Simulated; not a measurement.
# An interface of Al on Si, part 2 of 3

This session takes Si and sets out to strain Al to the base's plane, then build the interface, and read its line-up and energy.

DFT PBE, scalar-relativistic, plane waves, PAW. Earlier steps stand in the parts before.

## (5) The interface relaxed

input.yaml

```yaml
crystal:
  lattice:
    - [3.8677060746, 0.0, 0.0]
    - [0.0, 5.469762386, 0.0]
    - [0.0, 0.0, 29.1722004461]
  atoms:
    - { symbol: Si, position: [0.5, 0.0, 0.2570940788] }
    - { symbol: Si, position: [0.0, 0.75, 0.2570940788] }
    - { symbol: Si, position: [0.0, 0.5, 0.3233850341] }
    - { symbol: Si, position: [0.5, 0.25, 0.3233850341] }
    - { symbol: Si, position: [0.5, 0.0, 0.3896759895] }
    - { symbol: Si, position: [0.0, 0.75, 0.3896759895] }
    - { symbol: Si, position: [0.0, 0.5, 0.4559669448] }
    - { symbol: Si, position: [0.5, 0.25, 0.4559669448] }
    - { symbol: Al, position: [0.5, 0.25, 0.5372086737] }
    - { symbol: Al, position: [0.5, 0.75, 0.5372086737] }
    - { symbol: Al, position: [0.9993869778, 0.5012537812, 0.5886329856] }
    - { symbol: Al, position: [0.9993869778, 0.0012537812, 0.5886329856] }
    - { symbol: Al, position: [0.4987739555, 0.7525075624, 0.6400572975] }
    - { symbol: Al, position: [0.4987739555, 0.2525075624, 0.6400572975] }
    - { symbol: Al, position: [0.9981609333, 0.0037613436, 0.6914816093] }
    - { symbol: Al, position: [0.9981609333, 0.5037613436, 0.6914816093] }
    - { symbol: Al, position: [0.4975479111, 0.2550151248, 0.7429059212] }
    - { symbol: Al, position: [0.4975479111, 0.7550151248, 0.7429059212] }
basis:
  ecutwfc: 420
kpoints:
  mp_grid: { grid: [9, 7, 1] }
hamiltonian:
  xc: pbe
scf:
  occupations: { method: gaussian, width: 0.1 }
output:
  forces: true
  eigenvalues: true
  populations: true
  write_density: true
  write_potential: true
  elf: true
  volumetric_format: npy
relax:
  adjacent_minimum: "off"
  f_tol: 0.03
  max_steps: 70
efield:
  axis: 3
  dipole_correction: true
  ramp_width: 0.04
```

The run is started by

```sh
$ dft run input.yaml --threads 4 --pin off --max-ram 10240MiB --backend cpu --events-out ev --progress --plain --runs-dir out
```

The program printed:

```text
Warning: RAYON_NUM_THREADS=4 ignored (pool sized by the plan → 4); use --threads N
Engine: dft, x86_64-unknown-linux-gnu
Pseudopotentials: kind: paw
Pseudopotential: Si, paw, valence charge 4, recommended cutoff 420 eV (normal), Si.paw
Pseudopotential: Al, paw, valence charge 3, recommended cutoff 420 eV (normal), Al.paw
Functional definition: PBE
  parameter kappa = 0.804
  parameter beta = 0.06672455060314922
  exchange = pbe_x(kappa = kappa, mu = beta*pi^2/3)
  correlation = pbe_c(beta = beta)
Crystal: 18 atoms, lattice volume = 617.151 Å³
Basis set: ecut = 420 eV, 12091 PW (Γ), exchange–correlation on 54×80×400 points (8 copies of the dense FFT grid, shifted against one another)
Bands: 49, of which v1, the nominal top of the filled ones, is band 31 counted from 1 (30 counted from 0)
Symmetry: 1 space group operations
Space group: P1 (ITA 1), of the structure as read, at distance tolerance 8.5e-5 Å
k-points: 32 of 63 (time reversal used)
Non-local potential: Si, projectors of the file, l = 0: 2, l = 1: 2, l = 2: 2
Non-local potential: Al, projectors of the file, l = 0: 2, l = 1: 2, l = 2: 1
PAW form: soft (Blöchl's): semilocal exchange-correlation on the pseudo side does not see the compensation charge
PAW one-centre angular grid: Si, 110 points (default); XC on 64 Gauss nodes
PAW one-centre angular grid: Al, 110 points (default); XC on 64 Gauss nodes
Initial density: superposition of atomic densities (neutral atoms: chi_scale 0, normalization atom), corrected by the library's trained network
Initial wavefunctions: pseudopotential atomic-orbital guess
Functional: x = pbe(κ = 0.804, μ = 0.2195149727645171), c = pbe(β = 0.06672455060314922)
SCF iter   1: F=—  HF=-10456.012305 eV  |F-HF|=—  |Δ(HF+E_count)|=         —  Δρ=3.36e-3  dr2=1.96e0  ethr=1.77e-3  p=0.108 e·Å  D=3.17e-2 V/Å  ΔV_dip=-0.93 eV  dr2_dipole=9.20e-1  V_vac-E_F(+/−)=4.01/4.94 eV  ⟨swp⟩=10.9  Hψ=10328  notcnv=0  defer=30
efield: sawtooth ramp at fractional position 0.9800 (placed from the atoms, in the widest stretch of the axis that holds none; the zero of the levels goes with the place), width 0.0400; the density the first Hamiltonian is built on has a dipole p = 0.108 e·Å; the dipole correction subtracts the counter field D = 3.17e-2 V/Å, which shifts the + side's vacuum level by -0.93 eV against the − side's; the planar-averaged density in the ramp window peaks in size at 2.9e-5 e/Å³
preconditioner: auto → LDOS  [metal: Δε(μ)=0.013 eV  Ē_g=6.779 eV  σ=0.100 eV  W_gap=0.07  n_scr=60 (ndim 8)  ℏωp=11.8 eV  f_vac=0.370  D(μ)=9.49/eV (n_scr^D=42)  β→1.0]
SCF iter   2: F=—  HF=-10455.978035 eV  |F-HF|=—  |Δ(HF+E_count)|=   3.43e-2  Δρ=1.05e-3  dr2=5.84e-2  ethr=1.77e-3  p=0.121 e·Å  D=3.56e-2 V/Å  ΔV_dip=-1.04 eV  dr2_dipole=6.09e-2  V_vac-E_F(+/−)=3.86/4.90 eV  ⟨swp⟩=1.0  Hψ=1824  notcnv=0  defer=42
SCF iter   3: F=—  HF=-10455.976544 eV  |F-HF|=—  |Δ(HF+E_count)|=   1.49e-3  Δρ=4.46e-4  dr2=1.18e-2  ethr=9.41e-5  p=0.110 e·Å  D=3.23e-2 V/Å  ΔV_dip=-0.94 eV  dr2_dipole=5.99e-4  V_vac-E_F(+/−)=3.94/4.88 eV  ⟨swp⟩=2.5  Hψ=2160  notcnv=0  defer=98
SCF iter   4: F=—  HF=-10455.976010 eV  |F-HF|=—  |Δ(HF+E_count)|=   5.34e-4  Δρ=1.64e-4  dr2=9.04e-4  ethr=1.90e-5  p=0.112 e·Å  D=3.30e-2 V/Å  ΔV_dip=-0.96 eV  dr2_dipole=3.48e-4  V_vac-E_F(+/−)=3.92/4.88 eV  ⟨swp⟩=1.9  Hψ=2009  notcnv=0  defer=94
SCF iter   5: F=—  HF=-10455.975949 eV  |F-HF|=—  |Δ(HF+E_count)|=   6.14e-5  Δρ=7.74e-5  dr2=1.97e-4  ethr=1.46e-6  p=0.112 e·Å  D=3.27e-2 V/Å  ΔV_dip=-0.95 eV  dr2_dipole=5.58e-5  V_vac-E_F(+/−)=3.92/4.87 eV  ⟨swp⟩=2.2  Hψ=2141  notcnv=0  defer=87
SCF iter   6: F=-10455.975925 eV  HF=-10455.975934 eV  |F-HF|=8.66e-6  |Δ(HF+E_count)|=   1.47e-5  Δρ=2.33e-5  dr2=1.28e-5  ethr=3.63e-8  p=0.111 e·Å  D=3.26e-2 V/Å  ΔV_dip=-0.95 eV  dr2_dipole=4.82e-7  V_vac-E_F(+/−)=3.92/4.87 eV  ⟨swp⟩=30.6  Hψ=20008  notcnv=0
SCF 1 converged in 6 iterations: F = -10455.975925 eV  dr2 = 1.28e-5
relax step   1: F+E_penalty+E_count = -10455.97592524 eV  Δ(F+E_penalty+E_count) = +0.000e0 eV  max|allowed force component| = 8.872e-1 eV/Å  Δτ_max = 0.0000 Å  (6 SCF iters, dr2 threshold 2.25e-5 eV, accepted)
[... from here on, the SCF cycles and remarks between the steps are left out ...]
relax step   2: F+E_penalty+E_count = -10456.30533038 eV  Δ(F+E_penalty+E_count) = -3.294e-1 eV  max|allowed force component| = 3.831e-1 eV/Å  Δτ_max = 0.1919 Å  (6 SCF iters, dr2 threshold 4.92e-5 eV, accepted)
relax step   3: F+E_penalty+E_count = -10456.49165194 eV  Δ(F+E_penalty+E_count) = -1.863e-1 eV  max|allowed force component| = 1.939e-1 eV/Å  Δτ_max = 0.1948 Å  (6 SCF iters, dr2 threshold 9.17e-6 eV, accepted)
relax step   4: F+E_penalty+E_count = -10456.60411449 eV  Δ(F+E_penalty+E_count) = -1.125e-1 eV  max|allowed force component| = 1.963e-1 eV/Å  Δτ_max = 0.1947 Å  (7 SCF iters, dr2 threshold 7.01e-6 eV, accepted)
relax step   5: F+E_penalty+E_count = -10456.68125086 eV  Δ(F+E_penalty+E_count) = -7.714e-2 eV  max|allowed force component| = 3.886e-1 eV/Å  Δτ_max = 0.1949 Å  (7 SCF iters, dr2 threshold 9.88e-6 eV, accepted)
relax step   6: F+E_penalty+E_count = -10456.85259628 eV  Δ(F+E_penalty+E_count) = -1.713e-1 eV  max|allowed force component| = 5.428e-1 eV/Å  Δτ_max = 0.1946 Å  (5 SCF iters, dr2 threshold 1.00e-4 eV, accepted)
relax step   7: F+E_penalty+E_count = -10456.91574010 eV  Δ(F+E_penalty+E_count) = -6.314e-2 eV  max|allowed force component| = 2.477e-1 eV/Å  Δτ_max = 0.1948 Å  (5 SCF iters, dr2 threshold 1.00e-4 eV, accepted)
relax step   8: F+E_penalty+E_count = -10456.92651821 eV  Δ(F+E_penalty+E_count) = -1.078e-2 eV  max|allowed force component| = 1.039e-1 eV/Å  Δτ_max = 0.1434 Å  (6 SCF iters, dr2 threshold 1.28e-5 eV, accepted)
relax step   9: F+E_penalty+E_count = -10456.89353026 eV  Δ(F+E_penalty+E_count) = +3.299e-2 eV  max|allowed force component| = 2.880e-1 eV/Å  Δτ_max = 0.0853 Å  (6 SCF iters, dr2 threshold 1.90e-6 eV, rejected (line search))
relax step  10: F+E_penalty+E_count = -10456.92929721 eV  Δ(F+E_penalty+E_count) = -2.779e-3 eV  max|allowed force component| = 9.933e-3 eV/Å  Δτ_max = 0.0410 Å  (7 SCF iters, accepted)
WARN: The output density's exchange-correlation potential varies sharply where the density is thin. Do not read a vacuum level from v_tot or v_xc, or from such a field of the output density. On a cell that repeats whose density bears no net charge and no dipole along the vacuum's axis use v_es (v_loc + v_h of the components); under efield.dipole_correction with no amplitude use v_es + v_field, which holds any external_charges[].barrier, or the levels of the report's work_function block, which leave it out; under a non-zero efield.amplitude the vacuum is tilted and has no level; on a cell that repeats and bears such a dipole with no correction it is tilted too, and efield.dipole_correction with no amplitude gives each side of its ramp a level where efield: is served; in a cell that repeats whose density bears a net charge (total_charge, or a fill off its count) it is curved and has none; of a slab under crystal.periodic whose density bears no net charge use v_es, which has a level on each side, short of where the two are joined; of another it falls or rises all the way out and has none; of a slab beside external_charges read slab_vacuum_level instead, which it has where they leave it neutral. The grid or the basis barely resolves most such structure, and the values can differ between equally converged runs; as a rule a tighter scf.convergence.dr2_threshold does not remove it. Where the density itself ripples (under the LDA too) a higher basis.ecutwfc lessens it. The files hold the spikes' plane waves up to the density's cutoff. Files: v_tot_of_output_density and the like, and their columns of v_z.tsv (output.write_potential); v_xc_of_output_density and the like, and their columns of v_comp_z.tsv (output.write_potential_components). Measured: with its Gaussian average of σ = 0.25 Å subtracted twice, the exchange-correlation potential is over 0.1 eV at 44 of the grid points where the equally averaged density (valence and model cores) is under 1e-3 e/Å³, and 0.219 eV at the most among them, at an averaged density of 9.9e-4 e/Å³. The input density's (outcome.potential() and, of a run that writes arrays, v_tot and v_xc) is over 0.1 eV, so measured, at 48 points of its own thin density, 0.219 eV at the most. See output.write_potential in the manual, Limitations
SCF converged after 7 iterations
Free energy (F): -10456.929297 eV
Harris-Foulkes:  -10456.929297 eV  (|F-HF|=3.84e-9)
Internal energy: -10456.889237 eV  (E = F + TS)
E sigma→0 (E₀):  -10456.909267 eV
Entropy (-TS):   -0.040060 eV (-2.226 meV/atom)
Fermi energy:    1.627583 eV
Dipole field:    D = 0.034994 V/Å  (p = 0.119349 e·Å, saw-weighted, corrected)
Work function:   Φ+ = 3.9498 eV   Φ− = 4.9706 eV
Levels:          The Fermi level and band energies are counted from a zero that moves with the ramp; work functions are not
--- Per-component energies (eV) ---
  E_band       = -181.858237
  E_kinetic    = 541.893193
  E_local      = -17207.904063  (includes V_loc(G=0)·N_el)
  E_nonlocal   = 313.318230
  E_hartree    = 8441.122535
  E_xc         = -833.496299
  E_vxc        = -655.980942  (∫ρ·V_xc dr)
  E_paw        = -8774.996111  (= ΣΔE_a)
  E_vpaw       = -55.795532  (= ΣTr[D̂ρ^β])
  E_aug_tail   = 0.000031  (compensation charges beyond the density's cutoff)
  E_efield     = 0.002088  (sawtooth field / dipole correction)
  E_vefield    = 0.354529  (∫n·V_field dr)
  E_ewald      = 7063.171157
  E_smearing   = -0.040060  (= −TS)
  E_closure    = -0.000000  (closes the sum)
  Σ components = -10456.929297   (vs F -10456.929297, Δ=0.00e0)
--- Forces (eV/Å), atoms counted from 1 ---
  atom   1  Si    -0.00004367    -0.00331572    -0.00063312
  atom   2  Si    -0.00001203    -0.00219850    -0.00048813
  atom   3  Si     0.00001977     0.00324458    -0.00600745
  atom   4  Si    -0.00000657    -0.00733924     0.00993678
  atom   5  Si    -0.00013773     0.00504561     0.00070873
  atom   6  Si     0.00002142     0.00417851    -0.00263237
  atom   7  Si    -0.00029639     0.00814201    -0.00140144
  atom   8  Si     0.00014940    -0.00838428    -0.00357976
  atom   9  Al    -0.00004367    -0.00189129     0.00160719
  atom  10  Al     0.00019239     0.00182392     0.00192194
  atom  11  Al     0.00003497    -0.00124997     0.00070948
  atom  12  Al     0.00002021     0.00104098     0.00037792
  atom  13  Al     0.00001104     0.00180920    -0.00096476
  atom  14  Al     0.00002374    -0.00043471    -0.00038670
  atom  15  Al     0.00001518    -0.00000388     0.00124923
  atom  16  Al     0.00001908     0.00048752    -0.00123394
  atom  17  Al     0.00001693     0.00304318     0.00028250
  atom  18  Al     0.00001460    -0.00399409     0.00061029
  max |Σ_I F_I| component: 7.64e-5 eV/Å
--- Band table (eV; the first three rows and the last of 32) ---
  k-point 0: bands = ["-10.0153", "-9.3516", "-8.9951", "-7.8679", "-7.2210", "-6.3863", "-5.7749", "-5.0326", "-4.6230", "-4.3955", "-4.3562", "-3.1279", "-3.0374", "-2.6583", "-2.2833", "-1.9471", "-1.4907", "-1.1114", "-1.0729", "-0.5375", "-0.4122", "-0.2903", "-0.2650", "0.2163", "0.5775", "0.9054", "1.1811", "1.2355", "1.4394", "1.5242", "2.1276", "2.1649", "2.4842", "2.6997", "3.2184", "3.3690", "3.5557", "3.7565", "3.9685", "4.0257", "4.0899", "4.2783", "4.4484", "4.6250", "4.8536", "5.1117", "5.1946", "5.6626", "5.7359"]
[... 3 lines left out ...]
--- Relaxed structure (10 steps of the walk, 9 accepted, 0 SCFs on fresh bases) ---
  F+E_penalty+E_count = -10456.92929721 eV   max|allowed force component| = 9.933e-3 eV/Å
  atoms:
    - { symbol: Si, position: [0.4994586223903537, 0.013431923901405858, 0.2808802843007618] }
    - { symbol: Si, position: [-0.000543024961609481, 0.8122776863381468, 0.2555542309197954] }
    - { symbol: Si, position: [-0.0005698750246933478, 0.5987378861495286, 0.32664760977191903] }
    - { symbol: Si, position: [0.4994313471875216, 0.35321437356088686, 0.327870701681128] }
    - { symbol: Si, position: [0.4994417916446311, 0.0862708467119603, 0.39201077939728857] }
    - { symbol: Si, position: [-0.0005616613789895955, 0.8397284649738995, 0.3945940151149723] }
    - { symbol: Si, position: [-0.0005993438697580992, 0.6065093992499839, 0.4631913598235919] }
    - { symbol: Si, position: [0.49939912211577236, 0.3432479624821971, 0.45760047212922494] }
    - { symbol: Al, position: [0.4992496550078201, 0.17304311370516604, 0.5366430423081271] }
    - { symbol: Al, position: [0.4992076298079551, 0.6832961821537, 0.529213191516036] }
    - { symbol: Al, position: [0.9992274003871278, 0.44067644145681495, 0.5852868982392416] }
    - { symbol: Al, position: [0.9992308988197726, -0.06614059375990818, 0.5855647626439998] }
    - { symbol: Al, position: [0.49922950228224744, 0.6889904656195629, 0.6368520307537697] }
    - { symbol: Al, position: [0.49922815442638485, 0.18905510083046664, 0.6361238246010916] }
    - { symbol: Al, position: [0.9992276454648279, -0.061432706272308873, 0.6867333074540185] }
    - { symbol: Al, position: [0.9992265662090344, 0.4418741121662296, 0.6866110458523804] }
    - { symbol: Al, position: [0.49922731132193027, 0.19081261836536964, 0.7354226803831099] }
    - { symbol: Al, position: [0.49922781356966994, 0.6914823463668975, 0.7360168321095423] }
--- Löwdin populations: 18 sites ---
  site symbol       q [e]
     0     Si      3.8152
     1     Si      4.0837
     2     Si      3.9215
     3     Si      3.9664
     4     Si      3.9566
     5     Si      3.9599
     6     Si      4.0347
     7     Si      3.9774
     8     Al      2.9609
     9     Al      2.8759
    10     Al      2.9727
    11     Al      2.9634
    12     Al      2.9661
    13     Al      2.9505
    14     Al      2.9602
    15     Al      2.9529
    16     Al      2.9211
    17     Al      2.9271
  spilling = 0.013447 (of n_electrons = 62.000000)
```

Run time: 3.4 min. Hardware: 4 threads of Intel Xeon 6975P-C (Granite Rapids), shared host; peak memory 1.6 GiB.

Step by step:

```
step  energy from step 1 (eV/cell)  largest force component (eV/Å)
   1                        0.0000                          0.8872
   2                       -0.3294                          0.3831
   3                       -0.5157                          0.1939
   4                       -0.6282                          0.1963
   5                       -0.7053                          0.3886
   6                       -0.8767                          0.5428
   7                       -0.9398                          0.2477
   8                       -0.9506                          0.1039
   9                       -0.9176                          0.2880
  10                       -0.9534                          0.0099
```

Step 1 is the start. Step 9 was tried and not accepted.

The cell repeats along c, and a dipole correction in the vacuum removes the field between the copies.

This gives work function 3.95 eV (top face), 4.97 eV (bottom face); dipole along +c 0.119 e·Å per cell.

Plane-averaged electrostatic potential energy of an electron across the slab, counted from the Fermi level:

(z (Å), V (eV)): (1.46, 4.97), (2.04, 4.97), (2.63, 4.97), (2.92, 4.97), (3.50, 4.97), (4.08, 4.97), (4.67, 4.96), (5.25, 4.91), (5.83, 4.66), (6.13, 4.31), (6.71, 2.05), (7.29, -3.20), (7.88, -5.81), (8.46, -3.94), (8.75, -3.53), (9.34, -8.45), (9.92, -6.30), (10.50, -0.54), (11.09, -6.00), (11.67, -8.05), (11.96, -4.66), (12.54, -0.57), (13.13, -6.99), (13.71, -7.22), (14.29, -0.36), (14.59, -0.12), (15.17, -3.43), (15.75, -4.41), (16.34, -4.83), (16.92, -4.52), (17.21, -4.59), (17.80, -5.30), (18.38, -4.63), (18.96, -5.10), (19.55, -5.30), (20.13, -4.71), (20.42, -5.25), (21.00, -5.38), (21.59, -4.02), (22.17, -1.41), (22.75, 2.51), (23.05, 3.24), (23.63, 3.78), (24.21, 3.91), (24.80, 3.94), (25.38, 3.95), (25.96, 3.95), (26.25, 3.95), (26.84, 3.95), (27.42, 3.95)

Per atom:

```
atom  Löwdin electrons
 Si1              3.82
 Si2              4.08
 Si3              3.92
 Si4              3.97
 Si5              3.96
 Si6              3.96
 Si7              4.03
 Si8              3.98
 Al9              2.96
Al10              2.88
Al11              2.97
Al12              2.96
Al13              2.97
Al14              2.95
Al15              2.96
Al16              2.95
Al17              2.92
Al18              2.93
```

The Löwdin counts miss 0.83 of the 62 electrons, which the atomic orbitals do not span, so they are no charges.

Density in a lattice plane of the grid's cell (edges 5.47 and 29.17 Å, at 0.499 of the third edge), which holds Si and Al.

Ten even steps from ' ' (0.00 e/Å³) to '@' (0.59 e/Å³):
```
            
            
            
            
--..----..--
::--::::--::
--..----..--
::--::::--::
==..----::--
..++++--::::
..++::++..  
==++--    ::
::##**==    
==@@**--..--
==::      ::
            
            
            
            
            
```
Columns run along the first of these edges and rows up along the second, over one cell in 6 and 20 even steps from the bottom left corner. Atoms in the plane (fractional): Si at (0.01, 0.28), Si at (0.35, 0.33), Si at (0.09, 0.39), Si at (0.34, 0.46), Al at (0.17, 0.54), Al at (0.68, 0.53), Al at (0.69, 0.64), Al at (0.19, 0.64), Al at (0.19, 0.74), Al at (0.69, 0.74).

ELF in the same plane.

Ten even steps from '0' (0.00) to '9' (0.94):
```
000000
000000
000000
364364
918918
354354
604604
354354
706717
498345
184610
345004
396500
397505
651004
000000
000000
000000
000000
000000
```
Columns run along the first of these edges and rows up along the second, over one cell in 6 and 20 even steps from the bottom left corner. Atoms in the plane (fractional): Si at (0.01, 0.28), Si at (0.35, 0.33), Si at (0.09, 0.39), Si at (0.34, 0.46), Al at (0.17, 0.54), Al at (0.68, 0.53), Al at (0.69, 0.64), Al at (0.19, 0.64), Al at (0.19, 0.74), Al at (0.69, 0.74).

Both are smooth fields of the valence electrons: close to the nuclei they are not physical.

Outside the cores ELF peaks at 0.97 beside Si, off the lines to its neighbours, 1.0 Å from Si; 0.95 on the Si–Si line, 1.1 Å from Si; 0.95 on the Si–Al line, 1.3 Å from Si.

(Continued in part 3 of 3.)
